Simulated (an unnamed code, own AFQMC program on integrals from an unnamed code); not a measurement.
# GeH2O (singlet): quantum Monte Carlo beside coupled cluster at angle O2–Ge1–H3 = 180.0°, cc-pVDZ

How near does AFQMC come to the top of the ladder for GeH2O (singlet)?

The runs use the unnamed code, Gaussian basis, and an in-house AFQMC program on its integrals; all values are calculated; cc-pVDZ, frozen cores.

To be run: PBE (unrestricted); r2SCAN (unrestricted); PBE0 (unrestricted); B3LYP (unrestricted); wB97M-V (unrestricted); B2PLYP (unrestricted); CCSD(T) on RHF; CCSDT(Q) on RHF; Phaseless AFQMC, CISD trial on RHF; Phaseless AFQMC, single-determinant trial on RHF; UHF; CCSD(T) on UHF; CCSDT(Q) on UHF; Phaseless AFQMC, CISD trial on UHF; Free-projection AFQMC, CISD trial on UHF.

8 further runs of the same task are left out: 1 for a known fault of the program, 7 that didn't finish.

### 1 What is computed

The geometry derives from a PBE0/def2-TZVP stationary point (not a proven minimum). One angle is set to the value named; bond lengths are kept. No spin-orbit coupling is included. The filled d shell of Ge may be among the frozen orbitals whatever the setting's name suggests; the logs give the count.

4 atoms, charge 0, spin multiplicity 1.

Atoms are counted from 1 here; the program's logs count them from 0.

Bond lengths: Ge1–O2 1.791 Å, Ge1–H3 1.599 Å, O2–H4 0.961 Å. Angles: O2–Ge1–H3 180.0°, Ge1–O2–H4 111.5°.

### 2 PBE (unrestricted)

Contents of in.yaml:

```yaml
crystal:
  periodic: [false, false, false]
  atoms:
    - {symbol: Ge, position_ang: [0.000000, 0.204041, 0.249384]}
    - {symbol: O, position_ang: [0.000000, -0.886536, -1.170816]}
    - {symbol: H, position_ang: [0.000000, 1.177974, 1.517683]}
    - {symbol: H, position_ang: [0.000000, -1.810478, -0.905425]}
basis:
  gaussian: {orbitals: cc-pVDZ}
magnetization: {spin_polarized: true, initial_magnetization: 0}
hamiltonian: {xc: {name: PBE}}
output: {orbitals: {seedname: orbitals}}
```

Run with:

```
$ dft run in.yaml --threads 1 --pin off --events-out ev --progress --plain --max-ram 1382MiB
```

Standard output:

```text
Functional definition: PBE
  name "PBE"
  cite "Perdew, Burke & Ernzerhof, Phys. Rev. Lett. 77, 3865 (1996) doi:10.1103/PhysRevLett.77.3865"
  parent pbe
  parameter kappa = 0.804
  parameter beta = 0.06672455060314922
  exchange = pbe_x(kappa = kappa, mu = beta*pi^2/3)
  correlation = pbe_c(beta = beta)
626 factors; their error is unknown
mean field evaluation 1: about -58574.4220 eV, gradient 4.4e1 eV
mean field evaluation 2: about -58467.0148 eV, gradient 1.3e2 eV
mean field evaluation 4: about -58579.9958 eV, gradient 1.5e1 eV
mean field evaluation 8: about -58580.3514 eV, gradient 1.2e1 eV
mean field evaluation 16: about -58582.0620 eV, gradient 6.9e-6 eV
mean field evaluation 32: about -58582.6670 eV, gradient 4.0e-5 eV
mean field evaluation 64: about -58582.6670 eV, gradient 7.4e-5 eV
mean field evaluation 96: about -58582.2471 eV, gradient 1.4e-1 eV
mean field evaluation 128: about -58582.3362 eV, gradient 4.3e0 eV
mean field evaluation 160: about -58582.6422 eV, gradient 1.1e0 eV
mean field -58582.66704472 eV, -2152.8733051356 hartree, gradient 3.4e-6 eV, S^2 0.955790; 14 other end points of the search recorded, 0 dependent functions left out
reference -58582.66707415 eV, -2152.8733062169 hartree; 21, 21 occupied and 30, 30 virtual orbitals, 626 factors
Total energy: -58582.66707415 eV, -2152.8733062169 hartree
```

Wall time 3.6 s (1 thread of AMD EPYC 9R45 (Zen 5), shared host).

From the report: ⟨S²⟩ of the determinant 0.956 (pure singlet: 0.00). The determinant is far from a pure spin state, so its energy mixes those of several spin states (harmless only where they are near-degenerate, as at dissociation).

### 3 r2SCAN (unrestricted)

in.yaml, as its differences from that of step 2:

```diff
@@ -10,3 +10,2 @@
 magnetization: {spin_polarized: true, initial_magnetization: 0}
-hamiltonian: {xc: {name: PBE}}
-output: {orbitals: {seedname: orbitals}}
+hamiltonian: {xc: {name: r2SCAN}}
```

The command is unchanged.

Standard output (excerpt; [...] marks lines left out):

```text
Functional definition: r2SCAN
  name "r2SCAN"
  cite "Furness, Kaplan, Ning, Perdew & Sun, J. Phys. Chem. Lett. 11, 8208 (2020) doi:10.1021/acs.jpclett.0c02405"
  cite "Furness, Kaplan, Ning, Perdew & Sun, J. Phys. Chem. Lett. 11, 9248 (2020) doi:10.1021/acs.jpclett.0c03077"
  parent r2scan
[...]
626 factors; their error is unknown
[...]
mean field -58592.00535484 eV, -2153.2164817027 hartree, gradient 7.2e-6 eV, S^2 0.980313; 14 other end points of the search recorded, 0 dependent functions left out
reference -58592.00536408 eV, -2153.2164820422 hartree; 21, 21 occupied and 30, 30 virtual orbitals, 626 factors
Total energy: -58592.00536408 eV, -2153.2164820422 hartree
```

Run time: 9 s. Hardware: 1 thread of AMD EPYC 9R45 (Zen 5), shared host.

From the report: ⟨S²⟩ of the determinant 0.980 (pure singlet: 0.00). The determinant is far from a pure spin state, so its energy mixes those of several spin states (harmless only where they are near-degenerate, as at dissociation).

### 4 PBE0 (unrestricted)

in.yaml, as its differences from that of step 3:

```diff
@@ -10,2 +10,3 @@
 magnetization: {spin_polarized: true, initial_magnetization: 0}
-hamiltonian: {xc: {name: r2SCAN}}
+hamiltonian: {xc: {name: PBE0}}
+output: {orbitals: {seedname: orbitals}}
```

The command is unchanged.

Standard output (excerpt; [...] marks lines left out):

```text
Functional definition: PBE0
  name "PBE0"
  cite "Adamo & Barone, J. Chem. Phys. 110, 6158 (1999) doi:10.1063/1.478522"
  cite "Perdew, Burke & Ernzerhof, Phys. Rev. Lett. 77, 3865 (1996) doi:10.1103/PhysRevLett.77.3865"
  parent pbe
[...]
542 factors; integrals over basis functions are off by at most 1.4e-3 eV
[...]
mean field -58583.95130169 eV, -2152.9205007086 hartree, gradient 9.6e-6 eV, S^2 0.975633; 8 other end points of the search recorded, 0 dependent functions left out
reference -58583.95132337 eV, -2152.9205015055 hartree; 21, 21 occupied and 30, 30 virtual orbitals, 542 factors
Total energy: -58583.95132337 eV, -2152.9205015055 hartree
```

It took 2.8 s on 1 thread of AMD EPYC 9R45 (Zen 5), shared host.

From the report: ⟨S²⟩ of the determinant 0.976 (pure singlet: 0.00). The determinant is far from a pure spin state, so its energy mixes those of several spin states (harmless only where they are near-degenerate, as at dissociation).

### 5 B3LYP (unrestricted)

in.yaml, as its differences from that of step 4:

```diff
@@ -10,3 +10,2 @@
 magnetization: {spin_polarized: true, initial_magnetization: 0}
-hamiltonian: {xc: {name: PBE0}}
-output: {orbitals: {seedname: orbitals}}
+hamiltonian: {xc: {name: B3LYP}}
```

The command is unchanged.

Standard output (excerpt; [...] marks lines left out):

```text
Functional definition: B3LYP
  name "B3LYP"
  cite "Stephens, Devlin, Chabalowski & Frisch, J. Phys. Chem. 98, 11623 (1994) doi:10.1021/j100096a001"
  cite "Becke, Phys. Rev. A 38, 3098 (1988) doi:10.1103/PhysRevA.38.3098"
  cite "Lee, Yang & Parr, Phys. Rev. B 37, 785 (1988) doi:10.1103/PhysRevB.37.785"
  cite "Vosko, Wilk & Nusair, Can. J. Phys. 58, 1200 (1980) doi:10.1139/p80-159"
[...]
542 factors; integrals over basis functions are off by at most 1.4e-3 eV
[...]
mean field -58594.63247852 eV, -2153.3130267171 hartree, gradient 3.8e-6 eV, S^2 0.959714; 8 other end points of the search recorded, 0 dependent functions left out
reference -58594.63267080 eV, -2153.3130337832 hartree; 21, 21 occupied and 30, 30 virtual orbitals, 542 factors
Total energy: -58594.63267080 eV, -2153.3130337832 hartree
```

Wall time 2.7 s (1 thread of AMD EPYC 9R45 (Zen 5), shared host).

From the report: ⟨S²⟩ of the determinant 0.960 (pure singlet: 0.00). The determinant is far from a pure spin state, so its energy mixes those of several spin states (harmless only where they are near-degenerate, as at dissociation).

### 6 wB97M-V (unrestricted)

in.yaml, as its differences from that of step 5:

```diff
@@ -10,2 +10,3 @@
 magnetization: {spin_polarized: true, initial_magnetization: 0}
-hamiltonian: {xc: {name: B3LYP}}
+hamiltonian: {xc: {name: wB97M-V}}
+output: {orbitals: {seedname: orbitals}}
```

The command is unchanged.

Standard output (excerpt; [...] marks lines left out):

```text
Functional definition: wB97M-V
  name "wB97M-V"
  cite "Mardirossian & Head-Gordon, J. Chem. Phys. 144, 214110 (2016) doi:10.1063/1.4952647"
  cite "Becke, J. Chem. Phys. 107, 8554 (1997) doi:10.1063/1.475007"
  cite "Vydrov & Van Voorhis, J. Chem. Phys. 133, 244103 (2010) doi:10.1063/1.3521275"
  # Of w^i u^j: cxij and so on, Table III.
[...]
  gx(w, u) = 1 - cx + cx01*u + cx10*w
  gss(w, u) = css00 + css04*u^4 + css10*w + css20*w^2 + css43*w^4*u^3
  gos(w, u) = cos00 + cos10*w + (cos20 + cos21*u)*w^2 + (cos60 + cos61*u)*w^6
[...]
      + integral(e_c_pw_mod_opposite_spin*gos(b97_w_opposite, b97_u_opposite)) + vv10(b, c)
542 factors; integrals over basis functions are off by at most 1.4e-3 eV
147 factors; integrals over basis functions are off by at most 5.2e-6 eV
[...]
mean field -58589.36783894 eV, -2153.1195547813 hartree, gradient 5.6e-6 eV, S^2 0.967394; 8 other end points of the search recorded, 0 dependent functions left out
reference -58589.36787014 eV, -2153.1195559279 hartree; 21, 21 occupied and 30, 30 virtual orbitals, 542 factors
Total energy: -58589.36787014 eV, -2153.1195559279 hartree
```

It took 10 s on 1 thread of AMD EPYC 9R45 (Zen 5), shared host.

From the report: ⟨S²⟩ of the determinant 0.967 (pure singlet: 0.00). The determinant is far from a pure spin state, so its energy mixes those of several spin states (harmless only where they are near-degenerate, as at dissociation).

### 7 B2PLYP (unrestricted)

in.yaml, as its differences from that of step 6:

```diff
@@ -10,3 +10,3 @@
 magnetization: {spin_polarized: true, initial_magnetization: 0}
-hamiltonian: {xc: {name: wB97M-V}}
-output: {orbitals: {seedname: orbitals}}
+hamiltonian: {xc: {name: B2PLYP}}
+correlation: {electrons: outside_noble_gas}
```

Same command.

Standard output (excerpt; [...] marks lines left out):

```text
Functional definition: B2PLYP
  name "B2PLYP"
  cite "Grimme, J. Chem. Phys. 124, 034108 (2006) doi:10.1063/1.2148954"
  cite "Becke, Phys. Rev. A 38, 3098 (1988) doi:10.1103/PhysRevA.38.3098"
  cite "Lee, Yang & Parr, Phys. Rev. B 37, 785 (1988) doi:10.1103/PhysRevB.37.785"
[...]
542 factors; integrals over basis functions are off by at most 1.4e-3 eV
[...]
mean field -58577.64624236 eV, -2152.6887940519 hartree, gradient 2.0e-6 eV, S^2 0.984609; 12 other end points of the search recorded, 0 dependent functions left out
15 core orbitals not correlated: weight in the atoms' cores, before any rotation towards them, 0.993 or more for the frozen orbitals, at most 0.009 for the correlated occupied ones
reference -58577.64636227 eV, -2152.6887984586 hartree; 6, 6 occupied and 30, 30 virtual orbitals, 542 factors
second order -9.16384391 eV of doubles, -0.00000000 eV of singles
Total energy: -58580.12060012 eV, -2152.7797250227 hartree
```

Run time: 3.6 s. Hardware: 1 thread of AMD EPYC 9R45 (Zen 5), shared host.

From the report: ⟨S²⟩ of the determinant 0.985 (pure singlet: 0.00). The determinant is far from a pure spin state, so its energy mixes those of several spin states (harmless only where they are near-degenerate, as at dissociation).

### 8 CCSD(T) on RHF

in.yaml, as its differences from that of step 7:

```diff
@@ -9,4 +9,3 @@
   gaussian: {orbitals: cc-pVDZ}
-magnetization: {spin_polarized: true, initial_magnetization: 0}
-hamiltonian: {xc: {name: B2PLYP}}
-correlation: {electrons: outside_noble_gas}
+magnetization: {spin_polarized: false}
+correlation: {method: ccsd_t, electrons: outside_noble_gas, hamiltonian_folder: ham}
```

Same command.

Standard output (excerpt; [...] marks lines left out):

```text
Functional definition: HF
  name "HF"
  cite "Fock, Z. Phys. 61, 126 (1930) doi:10.1007/BF01340294"
  parent pbe
[...]
542 factors; integrals over basis functions are off by at most 1.4e-3 eV
[...]
mean field -58536.59479203 eV, -2151.1801810783 hartree, gradient 2.9e-6 eV, S^2 0.000000; 12 other end points of the search recorded, 0 dependent functions left out; unrestricted orbitals would lower it
[...]
determinant -58536.59479203 eV, -2151.1801810783 hartree, with singles and doubles -58545.17545507 eV, -2151.4955146285 hartree
determinant -58536.11984390 eV, -2151.1627270561 hartree, with singles and doubles -58544.58396323 eV, -2151.4737777045 hartree
determinant -58536.11298416 eV, -2151.1624749653 hartree, with singles and doubles -58544.65105141 eV, -2151.4762431495 hartree
[...]
determinant -58536.11298416 eV, -2151.1624749653 hartree, with singles and doubles -58544.61580102 eV, -2151.4749477215 hartree
determinant -58536.11984390 eV, -2151.1627270561 hartree, with singles and doubles -58544.58396263 eV, -2151.4737776823 hartree
determinant -58536.11984390 eV, -2151.1627270561 hartree, with singles and doubles -58544.57404650 eV, -2151.4734132714 hartree
[...]
unrestricted determinant -58538.03052597 eV, -2151.2329433273 hartree, S^2 1.0037
15 core orbitals not correlated: weight in the atoms' cores, before any rotation towards them, 0.994 or more for the frozen orbitals, at most 0.008 for the correlated occupied ones
reference -58536.11298416 eV, -2151.1624749653 hartree; 6, 6 occupied and 30, 30 virtual orbitals, 542 factors
second order -7.80075779 eV of doubles, -0.00000000 eV of singles
cycle   1  -8.50281838 eV  change   -1.5e-6 eV  update   2.2e-6
perturbative correction -0.39584016 eV, -0.0145468577 hartree
Total energy: -58545.01164270 eV, -2151.4894946349 hartree
```

It took 3.5 s on 1 thread of AMD EPYC 9R45 (Zen 5), shared host.

From the report: correlation -8.8987 eV; T1 0.054; largest double amplitude 0.28.

This run also writes the integrals to the folder ham.

### 9 CCSDT(Q) on RHF

in.yaml, as its differences from that of step 8:

```diff
@@ -10,2 +10,2 @@
 magnetization: {spin_polarized: false}
-correlation: {method: ccsd_t, electrons: outside_noble_gas, hamiltonian_folder: ham}
+correlation: {method: ccsdt_q, electrons: outside_noble_gas}
```

The command is unchanged.

Standard output (excerpt; [...] marks lines left out):

```text
Functional definition: HF
  name "HF"
  cite "Fock, Z. Phys. 61, 126 (1930) doi:10.1007/BF01340294"
  parent pbe
[...]
955 factors; integrals over basis functions are off by at most 1.5e-7 eV
[...]
mean field -58536.59501737 eV, -2151.1801893590 hartree, gradient 1.2e-6 eV, S^2 0.000000; 12 other end points of the search recorded, 0 dependent functions left out; unrestricted orbitals would lower it
determinant -58536.59501737 eV, -2151.1801893590 hartree, with singles and doubles -58545.17568048 eV, -2151.4955229125 hartree
determinant -58536.12004822 eV, -2151.1627345648 hartree, with singles and doubles -58544.58417568 eV, -2151.4737855118 hartree
determinant -58536.11318898 eV, -2151.1624824926 hartree, with singles and doubles -58544.65126393 eV, -2151.4762509594 hartree
determinant -58535.56786279 eV, -2151.1424421244 hartree, with singles and doubles -58543.93523377 eV, -2151.4499373367 hartree
[...]
determinant -58536.12004822 eV, -2151.1627345648 hartree, with singles and doubles -58544.58417489 eV, -2151.4737854827 hartree
determinant -58536.12004822 eV, -2151.1627345648 hartree, with singles and doubles -58544.57425992 eV, -2151.4734211144 hartree
[...]
unrestricted determinant -58538.03074474 eV, -2151.2329513669 hartree, S^2 1.0037
15 core orbitals not correlated: weight in the atoms' cores, before any rotation towards them, 0.994 or more for the frozen orbitals, at most 0.008 for the correlated occupied ones
reference -58536.11318898 eV, -2151.1624824926 hartree; 6, 6 occupied and 30, 30 virtual orbitals, 955 factors
second order -7.80079679 eV of doubles, -0.00000000 eV of singles
cycle   1  -7.99058777 eV  change   -1.9e-1 eV  update   1.2e-1
[...]
cycle  38  -9.14453307 eV  change    1.3e-8 eV  update   1.7e-7
perturbative correction -0.15204050 eV, -0.0055873854 hartree
WARN: these amplitudes may be one of several solutions (largest doubles amplitude 0.79, level shift 0.00 eV)
Total energy: -58545.40976255 eV, -2151.5041252698 hartree
```

Run time: 8.5 s. Hardware: 1 thread of AMD EPYC 9R45 (Zen 5), shared host.

From the report: correlation -9.2966 eV; T1 0.069; largest double amplitude 0.79. The report flags that the cluster equations may have other roots.

### 10 Phaseless AFQMC, CISD trial on RHF

It reads the integrals that the CCSD(T) run on this determinant wrote.

Run with:

```
$ afqmc ham --method phaseless --trial cisd --walkers 60 --populations 1 --least-time 40 --time-step 0.005 --steps-per-block 50 --equilibration-blocks 28 --max-blocks 300 --target-error 0.00042 --factor-cut 1e-05 --seed 9665 --release-times 0.24,0.51,0.99,1.62,2.4 --release-step 0.03 --release-every 4 --taylor-order 6
```

Standard output:

```text
orbitals 36  electrons 6 6  factors 276 of 542
reference energy -2151.16247497 Eh
CCSD correlation -0.31247256 Eh in 21 cycles, weight of the determinant in the CISD state 0.7681
energy of the start -2151.474948 Eh
 block  time / (1/Eh)  mean weight  energy / Eh
     1     0.250  1.0004  -2151.470166
     2     0.500  1.0006  -2151.471775
     3     0.750  0.9997  -2151.475680
     4     1.000  0.9990  -2151.477340
     5     1.250  0.9992  -2151.483009
     6     1.500  0.9991  -2151.480933
     7     1.750  1.0015  -2151.481539
     8     2.000  1.0007  -2151.484342
     9     2.250  1.0004  -2151.481605
    10     2.500  1.0015  -2151.490079
    17     4.250  1.0011  -2151.492726
    25     6.250  0.9997  -2151.484262
    33     8.250  0.9995  -2151.474169
    41    10.250  1.0011  -2151.483135
    49    12.250  0.9993  -2151.478613
    57    14.250  1.0011  -2151.482692
    65    16.250  1.0013  -2151.487483
    73    18.250  1.0005  -2151.494762
    81    20.250  1.0020  -2151.478860
    89    22.250  1.0023  -2151.470236
    97    24.250  1.0016  -2151.491725
   105    26.250  1.0010  -2151.509746
   113    28.250  1.0017  -2151.483040
   121    30.250  1.0008  -2151.486409
   129    32.250  1.0015  -2151.494236
   137    34.250  0.9987  -2151.512735
   145    36.250  1.0013  -2151.512115
   153    38.250  1.0027  -2151.488462
   161    40.250  0.9991  -2151.502357
   169    42.250  0.9952  -2151.494507
   177    44.250  0.9996  -2151.490499
   185    46.250  0.9991  -2151.531313
   193    48.250  0.9995  -2151.472759
   201    50.250  1.0006  -2151.508738
   209    52.250  1.0010  -2151.541146
   217    54.250  1.0011  -2151.492410
   225    56.250  1.0029  -2151.492790
   233    58.250  0.9977  -2151.516461
   241    60.250  1.0016  -2151.512732
   249    62.250  1.0001  -2151.486315
   257    64.250  0.9983  -2151.496221
   265    66.250  1.0003  -2151.490759
   273    68.250  0.9969  -2151.488579
   281    70.250  1.0035  -2151.495272
   289    72.250  0.9975  -2151.494619
   297    74.250  0.9984  -2151.517676
   305    76.250  1.0001  -2151.496879
   313    78.250  1.0019  -2151.507039
   321    80.250  1.0003  -2151.511501
blocks merged  error / Eh  count
     1  0.001064  300
     2  0.001321  150
     4  0.001534  75
     8  0.001874  37
    16  0.002281  18
    32  0.003031  9
released: time / (1/Eh)  energy / Eh  error  mean overlap
  0.24  -2151.497805  0.002415  0.9883
  0.51  -2151.499873  0.002330  0.9818
  0.99  -2151.499662  0.002702  0.9786
  1.62  -2151.500240  0.003278  0.9908
  2.40  -2151.493369  0.004986  0.9779
energy -2151.497459 +/- 0.002281 Eh
```

Energy -58545.2284 ± 0.0621 eV. The run doesn't count as converged. Caveats: constraint bias not in the error; halves of the run differ; error above the target. The error still grows with block length (0.0510 to 0.0825 eV), so the bar may be too small.

### 11 Phaseless AFQMC, single-determinant trial on RHF

It reads the integrals that the CCSD(T) run on this determinant wrote.

Run with:

```
$ afqmc ham --method phaseless --trial hf --walkers 120 --populations 1 --least-time 40 --time-step 0.005 --steps-per-block 20 --equilibration-blocks 112 --max-blocks 600 --target-error 0.00126 --factor-cut 1e-05 --seed 5345 --taylor-order 6
```

Standard output:

```text
orbitals 36  electrons 6 6  factors 276 of 542
reference energy -2151.16247497 Eh
CCSD correlation -0.31247256 Eh in 21 cycles, weight of the determinant in the CISD state 0.7681
energy of the start -2151.162475 Eh
 block  time / (1/Eh)  mean weight  energy / Eh
     1     0.100  1.0018  -2151.254129
     2     0.200  1.0028  -2151.293782
     3     0.300  1.0045  -2151.324704
     4     0.400  1.0015  -2151.331435
     5     0.500  1.0011  -2151.357360
     6     0.600  1.0040  -2151.384496
     7     0.700  0.9994  -2151.370995
     8     0.800  1.0006  -2151.397575
     9     0.900  1.0019  -2151.383831
    10     1.000  0.9988  -2151.395565
    18     1.800  1.0022  -2151.468100
    35     3.500  1.0007  -2151.509983
    52     5.200  1.0005  -2151.504773
    69     6.900  1.0026  -2151.490335
    86     8.600  1.0021  -2151.436479
   103    10.300  1.0013  -2151.451695
   120    12.000  0.9984  -2151.457523
   137    13.700  0.9979  -2151.556173
   154    15.400  0.9987  -2151.527417
   171    17.100  1.0004  -2151.471800
   188    18.800  1.0012  -2151.545093
   205    20.500  0.9970  -2151.442367
   222    22.200  0.9992  -2151.478867
   239    23.900  0.9997  -2151.513237
   256    25.600  0.9999  -2151.517303
   273    27.300  0.9997  -2151.477816
   290    29.000  0.9985  -2151.489821
   307    30.700  1.0048  -2151.626583
   324    32.400  0.9986  -2151.480374
   341    34.100  0.9996  -2151.526415
   358    35.800  1.0005  -2151.469515
   375    37.500  1.0005  -2151.496118
   392    39.200  0.9990  -2151.527313
   409    40.900  0.9988  -2151.479013
   426    42.600  1.0001  -2151.477527
   443    44.300  1.0026  -2151.531716
   460    46.000  0.9988  -2151.472104
   477    47.700  0.9996  -2151.553626
   494    49.400  0.9990  -2151.506150
   511    51.100  0.9986  -2151.511007
   528    52.800  1.0001  -2151.480731
   545    54.500  0.9986  -2151.493319
   562    56.200  0.9996  -2151.465955
   579    57.900  1.0013  -2151.461505
   596    59.600  0.9969  -2151.496455
   613    61.300  0.9994  -2151.525596
   630    63.000  1.0024  -2151.507763
   647    64.700  1.0013  -2151.488686
   664    66.400  1.0005  -2151.467537
   681    68.100  1.0006  -2151.474971
   698    69.800  1.0014  -2151.465828
blocks merged  error / Eh  count
     1  0.001453  600
     2  0.001870  300
     4  0.002378  150
     8  0.002856  75
    16  0.002994  37
    32  0.003962  18
    64  0.003420  9
energy -2151.494443 +/- 0.003962 Eh
```

Energy -58545.1463 ± 0.1078 eV. The run doesn't count as converged. Caveats: constraint bias not in the error; error not settled; error above the target.

[end of part 1 of 2]
